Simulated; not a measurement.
# SiH₂Br (doublet): wB97M-V, B2PLYP over a scan of the distance Br1–H2 along a hydrogen transfer, cc-pVDZ

How well do these functionals follow the top wave-function level for SiH₂Br (doublet) over a scan of the distance Br1–H2 along a hydrogen transfer?

The runs use an electronic-structure code, Gaussian basis; cc-pVDZ, all electrons in the functionals, frozen cores in the correlation of double hybrids and RPA.

To be run: wB97M-V, B2PLYP, at 1.321 Å; 1.421 Å; 1.536 Å; 1.652 Å; 1.767 Å; 1.883 Å; 1.999 Å; 2.114 Å; 2.230 Å.

10 further runs of the same task are left out: 8 that didn't finish, 2 set aside as unsound or not needed.

## (1) What is computed

The geometry derives from fragments relaxed apart (PBE0/def2-TZVP) and kept rigid, so it is no stationary point. A hydrogen atom is moved between rigid fragments. No spin-orbit coupling is included. The filled d shell of Br may be among the frozen orbitals whatever the setting's name suggests; the logs give the count.

4 atoms, charge 0, spin multiplicity 2.

Atoms are counted from 1 here; the program's logs count them from 0.

Bond lengths: Br1–H2 1.421 Å, Si3–H4 1.532 Å.

Coordinates:

```xyz
4
charge 0, multiplicity 2
Br   -2.2893    0.3699    0.0000
H    -0.8687    0.3699    0.0000
Si    1.3807    0.3699    0.0000
H     1.7772   -1.1096    0.0000
```

No dispersion term is added; wB97M-V holds VV10 nonlocal correlation.

The geometry shown and the zero of energy belong to the point 1.421 Å. The yardstick, UCCSDT(Q), and other wave-function levels (R restricted, U unrestricted, valence and pair active spaces) come from earlier runs.

## (2) wB97M-V, 1.321 Å

The input, in.yaml:

```yaml
crystal:
  periodic: [false, false, false]
  atoms:
    - {symbol: Br, position_ang: [-2.264359, 0.369878, 0.000000]}
    - {symbol: H, position_ang: [-0.943359, 0.369878, 0.000000]}
    - {symbol: Si, position_ang: [1.405641, 0.369878, 0.000000]}
    - {symbol: H, position_ang: [1.802076, -1.109635, 0.000000]}
basis:
  gaussian: {orbitals: cc-pVDZ}
magnetization: {spin_polarized: true, initial_magnetization: 1}
hamiltonian: {xc: {name: wB97M-V}}
output: {forces: true, orbitals: {seedname: orbitals}}
```

Started as:

```console
dft run in.yaml --threads 1 --pin off --events-out ev --progress --plain --max-ram 2393MiB
```

Output, cut to the lines that bear on the results:

```text
Functional definition: wB97M-V
  name "wB97M-V"
  cite "Mardirossian & Head-Gordon, J. Chem. Phys. 144, 214110 (2016) doi:10.1063/1.4952647"
  cite "Becke, J. Chem. Phys. 107, 8554 (1997) doi:10.1063/1.475007"
  cite "Vydrov & Van Voorhis, J. Chem. Phys. 133, 244103 (2010) doi:10.1063/1.3521275"
  # Of w^i u^j: cxij and so on, Table III.
[...]
  gx(w, u) = 1 - cx + cx01*u + cx10*w
  gss(w, u) = css00 + css04*u^4 + css10*w + css20*w^2 + css43*w^4*u^3
  gos(w, u) = cos00 + cos10*w + (cos20 + cos21*u)*w^2 + (cos60 + cos61*u)*w^6
[...]
      + integral(e_c_pw_mod_opposite_spin*gos(b97_w_opposite, b97_u_opposite)) + vv10(b, c)
588 factors; integrals over basis functions are off by at most 1.3e-3 eV
153 factors; integrals over basis functions are off by at most 1.2e-5 eV
[...]
mean field -77947.86498851 eV, -2864.5312033674 hartree, gradient 5.8e-6 eV, S^2 0.751689; 1 other end points of the search recorded, 0 dependent functions left out
[...]
reference -77947.86502188 eV, -2864.5312045935 hartree; 26, 25 occupied and 29, 30 virtual orbitals, 588 factors
Total energy: -77947.86502188 eV, -2864.5312045935 hartree
Atom 0 at    -2.264359     0.369878     0.000000 Å, force    -4.349696    -0.015727     0.000000 eV/Å
Atom 1 at    -0.943359     0.369878     0.000000 Å, force     3.982660     0.019636    -0.000000 eV/Å
Atom 2 at     1.405641     0.369878     0.000000 Å, force     0.360139     0.051083    -0.000000 eV/Å
Atom 3 at     1.802076    -1.109635     0.000000 Å, force     0.006897    -0.054992     0.000000 eV/Å
Dipole moment:     0.377052    -0.030831    -0.000000 e Å
```

Wall time 24 s (1 thread of Arm Neoverse V1, shared host); peak memory 0.26 GiB.

From the report: ⟨S²⟩ of the determinant 0.752 (pure doublet: 0.75).

## (3) wB97M-V, 1.421 Å

The input, in.yaml:

```yaml
crystal:
  periodic: [false, false, false]
  atoms:
    - {symbol: Br, position_ang: [-2.289259, 0.369878, 0.000000]}
    - {symbol: H, position_ang: [-0.868659, 0.369878, 0.000000]}
    - {symbol: Si, position_ang: [1.380741, 0.369878, 0.000000]}
    - {symbol: H, position_ang: [1.777176, -1.109635, 0.000000]}
basis:
  gaussian: {orbitals: cc-pVDZ}
magnetization: {spin_polarized: true, initial_magnetization: 1}
hamiltonian: {xc: {name: wB97M-V}}
output: {forces: true, orbitals: {seedname: orbitals}}
```

Launched as before.

Output, cut to the lines that bear on the results:

```text
Functional definition: wB97M-V
  name "wB97M-V"
  cite "Mardirossian & Head-Gordon, J. Chem. Phys. 144, 214110 (2016) doi:10.1063/1.4952647"
  cite "Becke, J. Chem. Phys. 107, 8554 (1997) doi:10.1063/1.475007"
  cite "Vydrov & Van Voorhis, J. Chem. Phys. 133, 244103 (2010) doi:10.1063/1.3521275"
  # Of w^i u^j: cxij and so on, Table III.
[...]
  gx(w, u) = 1 - cx + cx01*u + cx10*w
  gss(w, u) = css00 + css04*u^4 + css10*w + css20*w^2 + css43*w^4*u^3
  gos(w, u) = cos00 + cos10*w + (cos20 + cos21*u)*w^2 + (cos60 + cos61*u)*w^6
[...]
      + integral(e_c_pw_mod_opposite_spin*gos(b97_w_opposite, b97_u_opposite)) + vv10(b, c)
590 factors; integrals over basis functions are off by at most 1.3e-3 eV
153 factors; integrals over basis functions are off by at most 1.0e-5 eV
[...]
mean field -77948.09412436 eV, -2864.5396239544 hartree, gradient 3.9e-6 eV, S^2 0.752123; 1 other end points of the search recorded, 0 dependent functions left out
[...]
reference -77948.09415779 eV, -2864.5396251828 hartree; 26, 25 occupied and 29, 30 virtual orbitals, 590 factors
Total energy: -77948.09415779 eV, -2864.5396251828 hartree
Atom 0 at    -2.289259     0.369878     0.000000 Å, force    -1.205651    -0.017900    -0.000000 eV/Å
Atom 1 at    -0.868659     0.369878     0.000000 Å, force     0.920444     0.011494     0.000000 eV/Å
Atom 2 at     1.380741     0.369878     0.000000 Å, force     0.299678     0.052893    -0.000000 eV/Å
Atom 3 at     1.777176    -1.109635     0.000000 Å, force    -0.014471    -0.046487    -0.000000 eV/Å
Dipole moment:     0.471244    -0.032438     0.000000 e Å
```

Wall time 20 s (1 thread of Arm Neoverse V1, shared host); peak memory 0.26 GiB.

From the report: ⟨S²⟩ of the determinant 0.752 (pure doublet: 0.75).

## (4) wB97M-V, 1.536 Å

The input, in.yaml:

```yaml
crystal:
  periodic: [false, false, false]
  atoms:
    - {symbol: Br, position_ang: [-2.318109, 0.369878, 0.000000]}
    - {symbol: H, position_ang: [-0.782109, 0.369878, 0.000000]}
    - {symbol: Si, position_ang: [1.351891, 0.369878, 0.000000]}
    - {symbol: H, position_ang: [1.748326, -1.109635, 0.000000]}
basis:
  gaussian: {orbitals: cc-pVDZ}
magnetization: {spin_polarized: true, initial_magnetization: 1}
hamiltonian: {xc: {name: wB97M-V}}
output: {orbitals: {seedname: orbitals}}
```

The command is unchanged.

Output, cut to the lines that bear on the results:

```text
Functional definition: wB97M-V
  name "wB97M-V"
  cite "Mardirossian & Head-Gordon, J. Chem. Phys. 144, 214110 (2016) doi:10.1063/1.4952647"
  cite "Becke, J. Chem. Phys. 107, 8554 (1997) doi:10.1063/1.475007"
  cite "Vydrov & Van Voorhis, J. Chem. Phys. 133, 244103 (2010) doi:10.1063/1.3521275"
  # Of w^i u^j: cxij and so on, Table III.
[...]
  gx(w, u) = 1 - cx + cx01*u + cx10*w
  gss(w, u) = css00 + css04*u^4 + css10*w + css20*w^2 + css43*w^4*u^3
  gos(w, u) = cos00 + cos10*w + (cos20 + cos21*u)*w^2 + (cos60 + cos61*u)*w^6
[...]
      + integral(e_c_pw_mod_opposite_spin*gos(b97_w_opposite, b97_u_opposite)) + vv10(b, c)
588 factors; integrals over basis functions are off by at most 1.6e-3 eV
153 factors; integrals over basis functions are off by at most 1.1e-5 eV
[...]
mean field -77948.08670338 eV, -2864.5393512384 hartree, gradient 7.8e-6 eV, S^2 0.753419; 1 other end points of the search recorded, 0 dependent functions left out
reference -77948.08673690 eV, -2864.5393524703 hartree; 26, 25 occupied and 29, 30 virtual orbitals, 588 factors
Total energy: -77948.08673690 eV, -2864.5393524703 hartree
```

It took 19 s on 1 thread of Arm Neoverse V1, shared host; peak memory 0.25 GiB.

From the report: ⟨S²⟩ of the determinant 0.753 (pure doublet: 0.75).

From 1.421 Å: +0.2 kcal/mol.

## (5) wB97M-V, 1.652 Å

The input, in.yaml:

```yaml
crystal:
  periodic: [false, false, false]
  atoms:
    - {symbol: Br, position_ang: [-2.347109, 0.369878, 0.000000]}
    - {symbol: H, position_ang: [-0.695109, 0.369878, 0.000000]}
    - {symbol: Si, position_ang: [1.322891, 0.369878, 0.000000]}
    - {symbol: H, position_ang: [1.719326, -1.109635, 0.000000]}
basis:
  gaussian: {orbitals: cc-pVDZ}
magnetization: {spin_polarized: true, initial_magnetization: 1}
hamiltonian: {xc: {name: wB97M-V}}
output: {orbitals: {seedname: orbitals}}
```

Same command.

Output, cut to the lines that bear on the results:

```text
Functional definition: wB97M-V
  name "wB97M-V"
  cite "Mardirossian & Head-Gordon, J. Chem. Phys. 144, 214110 (2016) doi:10.1063/1.4952647"
  cite "Becke, J. Chem. Phys. 107, 8554 (1997) doi:10.1063/1.475007"
  cite "Vydrov & Van Voorhis, J. Chem. Phys. 133, 244103 (2010) doi:10.1063/1.3521275"
  # Of w^i u^j: cxij and so on, Table III.
[...]
  gx(w, u) = 1 - cx + cx01*u + cx10*w
  gss(w, u) = css00 + css04*u^4 + css10*w + css20*w^2 + css43*w^4*u^3
  gos(w, u) = cos00 + cos10*w + (cos20 + cos21*u)*w^2 + (cos60 + cos61*u)*w^6
[...]
      + integral(e_c_pw_mod_opposite_spin*gos(b97_w_opposite, b97_u_opposite)) + vv10(b, c)
588 factors; integrals over basis functions are off by at most 1.8e-3 eV
153 factors; integrals over basis functions are off by at most 1.0e-5 eV
[...]
mean field -77947.96228659 eV, -2864.5347790057 hartree, gradient 1.5e-5 eV, S^2 0.756379; 1 other end points of the search recorded, 0 dependent functions left out
reference -77947.96232023 eV, -2864.5347802419 hartree; 26, 25 occupied and 29, 30 virtual orbitals, 588 factors
Total energy: -77947.96232023 eV, -2864.5347802419 hartree
```

It took 17 s on 1 thread of Arm Neoverse V1, shared host; peak memory 0.25 GiB.

From the report: ⟨S²⟩ of the determinant 0.756 (pure doublet: 0.75).

From 1.421 Å: +3.0 kcal/mol.

## (6) wB97M-V, 1.767 Å

The input, in.yaml:

```yaml
crystal:
  periodic: [false, false, false]
  atoms:
    - {symbol: Br, position_ang: [-2.375859, 0.369878, 0.000000]}
    - {symbol: H, position_ang: [-0.608859, 0.369878, 0.000000]}
    - {symbol: Si, position_ang: [1.294141, 0.369878, 0.000000]}
    - {symbol: H, position_ang: [1.690576, -1.109635, 0.000000]}
basis:
  gaussian: {orbitals: cc-pVDZ}
magnetization: {spin_polarized: true, initial_magnetization: 1}
hamiltonian: {xc: {name: wB97M-V}}
output: {orbitals: {seedname: orbitals}}
```

The command is unchanged.

Output, cut to the lines that bear on the results:

```text
Functional definition: wB97M-V
  name "wB97M-V"
  cite "Mardirossian & Head-Gordon, J. Chem. Phys. 144, 214110 (2016) doi:10.1063/1.4952647"
  cite "Becke, J. Chem. Phys. 107, 8554 (1997) doi:10.1063/1.475007"
  cite "Vydrov & Van Voorhis, J. Chem. Phys. 133, 244103 (2010) doi:10.1063/1.3521275"
  # Of w^i u^j: cxij and so on, Table III.
[...]
  gx(w, u) = 1 - cx + cx01*u + cx10*w
  gss(w, u) = css00 + css04*u^4 + css10*w + css20*w^2 + css43*w^4*u^3
  gos(w, u) = cos00 + cos10*w + (cos20 + cos21*u)*w^2 + (cos60 + cos61*u)*w^6
[...]
      + integral(e_c_pw_mod_opposite_spin*gos(b97_w_opposite, b97_u_opposite)) + vv10(b, c)
592 factors; integrals over basis functions are off by at most 1.7e-3 eV
153 factors; integrals over basis functions are off by at most 1.0e-5 eV
[...]
mean field -77947.84169637 eV, -2864.5303473970 hartree, gradient 3.3e-5 eV, S^2 0.760799; 1 other end points of the search recorded, 0 dependent functions left out
reference -77947.84173013 eV, -2864.5303486374 hartree; 26, 25 occupied and 29, 30 virtual orbitals, 592 factors
Total energy: -77947.84173013 eV, -2864.5303486374 hartree
```

Run time: 17 s. Hardware: 1 thread of Arm Neoverse V1, shared host; peak memory 0.25 GiB.

From the report: ⟨S²⟩ of the determinant 0.761 (pure doublet: 0.75).

From 1.421 Å: +5.8 kcal/mol.

## (7) wB97M-V, 1.883 Å

The input, in.yaml:

```yaml
crystal:
  periodic: [false, false, false]
  atoms:
    - {symbol: Br, position_ang: [-2.404859, 0.369878, 0.000000]}
    - {symbol: H, position_ang: [-0.521859, 0.369878, 0.000000]}
    - {symbol: Si, position_ang: [1.265141, 0.369878, 0.000000]}
    - {symbol: H, position_ang: [1.661576, -1.109635, 0.000000]}
basis:
  gaussian: {orbitals: cc-pVDZ}
magnetization: {spin_polarized: true, initial_magnetization: 1}
hamiltonian: {xc: {name: wB97M-V}}
output: {forces: true, orbitals: {seedname: orbitals}}
```

Same command.

Output, cut to the lines that bear on the results:

```text
Functional definition: wB97M-V
  name "wB97M-V"
  cite "Mardirossian & Head-Gordon, J. Chem. Phys. 144, 214110 (2016) doi:10.1063/1.4952647"
  cite "Becke, J. Chem. Phys. 107, 8554 (1997) doi:10.1063/1.475007"
  cite "Vydrov & Van Voorhis, J. Chem. Phys. 133, 244103 (2010) doi:10.1063/1.3521275"
  # Of w^i u^j: cxij and so on, Table III.
[...]
  gx(w, u) = 1 - cx + cx01*u + cx10*w
  gss(w, u) = css00 + css04*u^4 + css10*w + css20*w^2 + css43*w^4*u^3
  gos(w, u) = cos00 + cos10*w + (cos20 + cos21*u)*w^2 + (cos60 + cos61*u)*w^6
[...]
      + integral(e_c_pw_mod_opposite_spin*gos(b97_w_opposite, b97_u_opposite)) + vv10(b, c)
592 factors; integrals over basis functions are off by at most 1.7e-3 eV
153 factors; integrals over basis functions are off by at most 1.1e-5 eV
[...]
mean field -77947.78231020 eV, -2864.5281649954 hartree, gradient 2.9e-5 eV, S^2 0.763211; 1 other end points of the search recorded, 0 dependent functions left out
[...]
reference -77947.78234404 eV, -2864.5281662388 hartree; 26, 25 occupied and 29, 30 virtual orbitals, 592 factors
Total energy: -77947.78234404 eV, -2864.5281662388 hartree
Atom 0 at    -2.404859     0.369878     0.000000 Å, force     1.015359    -0.035559    -0.000000 eV/Å
Atom 1 at    -0.521859     0.369878     0.000000 Å, force    -0.224753    -0.210513     0.000000 eV/Å
Atom 2 at     1.265141     0.369878     0.000000 Å, force    -0.462886     0.301164     0.000000 eV/Å
Atom 3 at     1.661576    -1.109635     0.000000 Å, force    -0.327720    -0.055091    -0.000000 eV/Å
Dipole moment:     0.880287    -0.056883     0.000000 e Å
```

Run time: 19 s. Hardware: 1 thread of Arm Neoverse V1, shared host; peak memory 0.25 GiB.

From the report: ⟨S²⟩ of the determinant 0.763 (pure doublet: 0.75).

From 1.421 Å: +7.2 kcal/mol.

## (8) wB97M-V, 1.999 Å

The input, in.yaml:

```yaml
crystal:
  periodic: [false, false, false]
  atoms:
    - {symbol: Br, position_ang: [-2.433859, 0.369878, 0.000000]}
    - {symbol: H, position_ang: [-0.434859, 0.369878, 0.000000]}
    - {symbol: Si, position_ang: [1.236141, 0.369878, 0.000000]}
    - {symbol: H, position_ang: [1.632576, -1.109635, 0.000000]}
basis:
  gaussian: {orbitals: cc-pVDZ}
magnetization: {spin_polarized: true, initial_magnetization: 1}
hamiltonian: {xc: {name: wB97M-V}}
output: {forces: true, orbitals: {seedname: orbitals}}
```

Same command.

Output, cut to the lines that bear on the results:

```text
Functional definition: wB97M-V
  name "wB97M-V"
  cite "Mardirossian & Head-Gordon, J. Chem. Phys. 144, 214110 (2016) doi:10.1063/1.4952647"
  cite "Becke, J. Chem. Phys. 107, 8554 (1997) doi:10.1063/1.475007"
  cite "Vydrov & Van Voorhis, J. Chem. Phys. 133, 244103 (2010) doi:10.1063/1.3521275"
  # Of w^i u^j: cxij and so on, Table III.
[...]
  gx(w, u) = 1 - cx + cx01*u + cx10*w
  gss(w, u) = css00 + css04*u^4 + css10*w + css20*w^2 + css43*w^4*u^3
  gos(w, u) = cos00 + cos10*w + (cos20 + cos21*u)*w^2 + (cos60 + cos61*u)*w^6
[...]
      + integral(e_c_pw_mod_opposite_spin*gos(b97_w_opposite, b97_u_opposite)) + vv10(b, c)
589 factors; integrals over basis functions are off by at most 1.4e-3 eV
153 factors; integrals over basis functions are off by at most 1.1e-5 eV
[...]
mean field -77947.77321812 eV, -2864.5278308675 hartree, gradient 1.8e-5 eV, S^2 0.761183; 5 other end points of the search recorded, 0 dependent functions left out
[...]
reference -77947.77325199 eV, -2864.5278321124 hartree; 26, 25 occupied and 29, 30 virtual orbitals, 589 factors
Total energy: -77947.77325199 eV, -2864.5278321124 hartree
Atom 0 at    -2.433859     0.369878     0.000000 Å, force     0.635628    -0.039176    -0.000000 eV/Å
Atom 1 at    -0.434859     0.369878     0.000000 Å, force    -0.042255    -0.305772     0.000000 eV/Å
Atom 2 at     1.236141     0.369878     0.000000 Å, force    -0.168362     0.410324     0.000000 eV/Å
Atom 3 at     1.632576    -1.109635     0.000000 Å, force    -0.425010    -0.065376     0.000000 eV/Å
Dipole moment:     0.784978    -0.064816     0.000000 e Å
```

Wall time 21 s (1 thread of Arm Neoverse V1, shared host); peak memory 0.25 GiB.

From the report: ⟨S²⟩ of the determinant 0.761 (pure doublet: 0.75).

From 1.421 Å: +7.4 kcal/mol.

## (9) wB97M-V, 2.114 Å

The input, in.yaml:

```yaml
crystal:
  periodic: [false, false, false]
  atoms:
    - {symbol: Br, position_ang: [-2.462609, 0.369878, 0.000000]}
    - {symbol: H, position_ang: [-0.348609, 0.369878, 0.000000]}
    - {symbol: Si, position_ang: [1.207391, 0.369878, 0.000000]}
    - {symbol: H, position_ang: [1.603826, -1.109635, 0.000000]}
basis:
  gaussian: {orbitals: cc-pVDZ}
magnetization: {spin_polarized: true, initial_magnetization: 1}
hamiltonian: {xc: {name: wB97M-V}}
output: {orbitals: {seedname: orbitals}}
```

Same command.

Output, cut to the lines that bear on the results:

```text
Functional definition: wB97M-V
  name "wB97M-V"
  cite "Mardirossian & Head-Gordon, J. Chem. Phys. 144, 214110 (2016) doi:10.1063/1.4952647"
  cite "Becke, J. Chem. Phys. 107, 8554 (1997) doi:10.1063/1.475007"
  cite "Vydrov & Van Voorhis, J. Chem. Phys. 133, 244103 (2010) doi:10.1063/1.3521275"
  # Of w^i u^j: cxij and so on, Table III.
[...]
  gx(w, u) = 1 - cx + cx01*u + cx10*w
  gss(w, u) = css00 + css04*u^4 + css10*w + css20*w^2 + css43*w^4*u^3
  gos(w, u) = cos00 + cos10*w + (cos20 + cos21*u)*w^2 + (cos60 + cos61*u)*w^6
[...]
      + integral(e_c_pw_mod_opposite_spin*gos(b97_w_opposite, b97_u_opposite)) + vv10(b, c)
586 factors; integrals over basis functions are off by at most 1.5e-3 eV
153 factors; integrals over basis functions are off by at most 1.1e-5 eV
[...]
mean field -77947.74194214 eV, -2864.5266814965 hartree, gradient 4.6e-5 eV, S^2 0.757709; 4 other end points of the search recorded, 0 dependent functions left out
reference -77947.74197601 eV, -2864.5266827412 hartree; 26, 25 occupied and 29, 30 virtual orbitals, 586 factors
Total energy: -77947.74197601 eV, -2864.5266827412 hartree
```

Run time: 20 s. Hardware: 1 thread of Arm Neoverse V1, shared host; peak memory 0.25 GiB.

From the report: ⟨S²⟩ of the determinant 0.758 (pure doublet: 0.75).

From 1.421 Å: +8.1 kcal/mol.

## (10) wB97M-V, 2.230 Å

The input, in.yaml:

```yaml
crystal:
  periodic: [false, false, false]
  atoms:
    - {symbol: Br, position_ang: [-2.491609, 0.369878, 0.000000]}
    - {symbol: H, position_ang: [-0.261609, 0.369878, 0.000000]}
    - {symbol: Si, position_ang: [1.178391, 0.369878, 0.000000]}
    - {symbol: H, position_ang: [1.574826, -1.109635, 0.000000]}
basis:
  gaussian: {orbitals: cc-pVDZ}
magnetization: {spin_polarized: true, initial_magnetization: 1}
hamiltonian: {xc: {name: wB97M-V}}
output: {forces: true, orbitals: {seedname: orbitals}}
```

The command is unchanged.

Output, cut to the lines that bear on the results:

```text
Functional definition: wB97M-V
  name "wB97M-V"
  cite "Mardirossian & Head-Gordon, J. Chem. Phys. 144, 214110 (2016) doi:10.1063/1.4952647"
  cite "Becke, J. Chem. Phys. 107, 8554 (1997) doi:10.1063/1.475007"
  cite "Vydrov & Van Voorhis, J. Chem. Phys. 133, 244103 (2010) doi:10.1063/1.3521275"
  # Of w^i u^j: cxij and so on, Table III.
[...]
  gx(w, u) = 1 - cx + cx01*u + cx10*w
  gss(w, u) = css00 + css04*u^4 + css10*w + css20*w^2 + css43*w^4*u^3
  gos(w, u) = cos00 + cos10*w + (cos20 + cos21*u)*w^2 + (cos60 + cos61*u)*w^6
[...]
      + integral(e_c_pw_mod_opposite_spin*gos(b97_w_opposite, b97_u_opposite)) + vv10(b, c)
587 factors; integrals over basis functions are off by at most 1.3e-3 eV
153 factors; integrals over basis functions are off by at most 1.2e-5 eV
[...]
mean field -77947.58200599 eV, -2864.5208039516 hartree, gradient 2.0e-5 eV, S^2 0.755077; 4 other end points of the search recorded, 0 dependent functions left out
[...]
reference -77947.58203984 eV, -2864.5208051953 hartree; 26, 25 occupied and 29, 30 virtual orbitals, 587 factors
Total energy: -77947.58203984 eV, -2864.5208051953 hartree
Atom 0 at    -2.491609     0.369878     0.000000 Å, force     0.239276    -0.044389    -0.000000 eV/Å
Atom 1 at    -0.261609     0.369878     0.000000 Å, force    -2.299661    -0.438463     0.000000 eV/Å
Atom 2 at     1.178391     0.369878     0.000000 Å, force     2.584020     0.532218    -0.000000 eV/Å
Atom 3 at     1.574826    -1.109635     0.000000 Å, force    -0.523635    -0.049366     0.000000 eV/Å
Dipole moment:     0.481290    -0.075090     0.000000 e Å
```

Run time: 22 s. Hardware: 1 thread of Arm Neoverse V1, shared host; peak memory 0.25 GiB.

From the report: ⟨S²⟩ of the determinant 0.755 (pure doublet: 0.75).

From 1.421 Å: +11.8 kcal/mol.

## (11) B2PLYP, 1.321 Å

The input, in.yaml:

```yaml
crystal:
  periodic: [false, false, false]
  atoms:
    - {symbol: Br, position_ang: [-2.264359, 0.369878, 0.000000]}
    - {symbol: H, position_ang: [-0.943359, 0.369878, 0.000000]}
    - {symbol: Si, position_ang: [1.405641, 0.369878, 0.000000]}
    - {symbol: H, position_ang: [1.802076, -1.109635, 0.000000]}
basis:
  gaussian: {orbitals: cc-pVDZ}
magnetization: {spin_polarized: true, initial_magnetization: 1}
hamiltonian: {xc: {name: B2PLYP}}
correlation: {electrons: outside_noble_gas}
```

Same command.

Output, cut to the lines that bear on the results:

```text
Functional definition: B2PLYP
  name "B2PLYP"
  cite "Grimme, J. Chem. Phys. 124, 034108 (2006) doi:10.1063/1.2148954"
  cite "Becke, Phys. Rev. A 38, 3098 (1988) doi:10.1103/PhysRevA.38.3098"
  cite "Lee, Yang & Parr, Phys. Rev. B 37, 785 (1988) doi:10.1103/PhysRevB.37.785"
[...]
588 factors; integrals over basis functions are off by at most 1.3e-3 eV
[...]
mean field -77935.50917096 eV, -2864.0771354472 hartree, gradient 5.5e-6 eV, S^2 0.758254; 4 other end points of the search recorded, 0 dependent functions left out
19 core orbitals not correlated: weight in the atoms' cores, before any rotation towards them, 1.000 or more for the frozen orbitals, at most 0.000 for the correlated occupied ones
reference -77935.50930523 eV, -2864.0771403815 hartree; 7, 6 occupied and 29, 30 virtual orbitals, 588 factors
second order -6.54770312 eV of doubles, -0.00000000 eV of singles
Total energy: -77937.27718507 eV, -2864.1421087674 hartree
```

Run time: 6 s. Hardware: 1 thread of Arm Neoverse V1, shared host.

From the report: ⟨S²⟩ of the determinant 0.758 (pure doublet: 0.75).

[end of part 1 of 2]
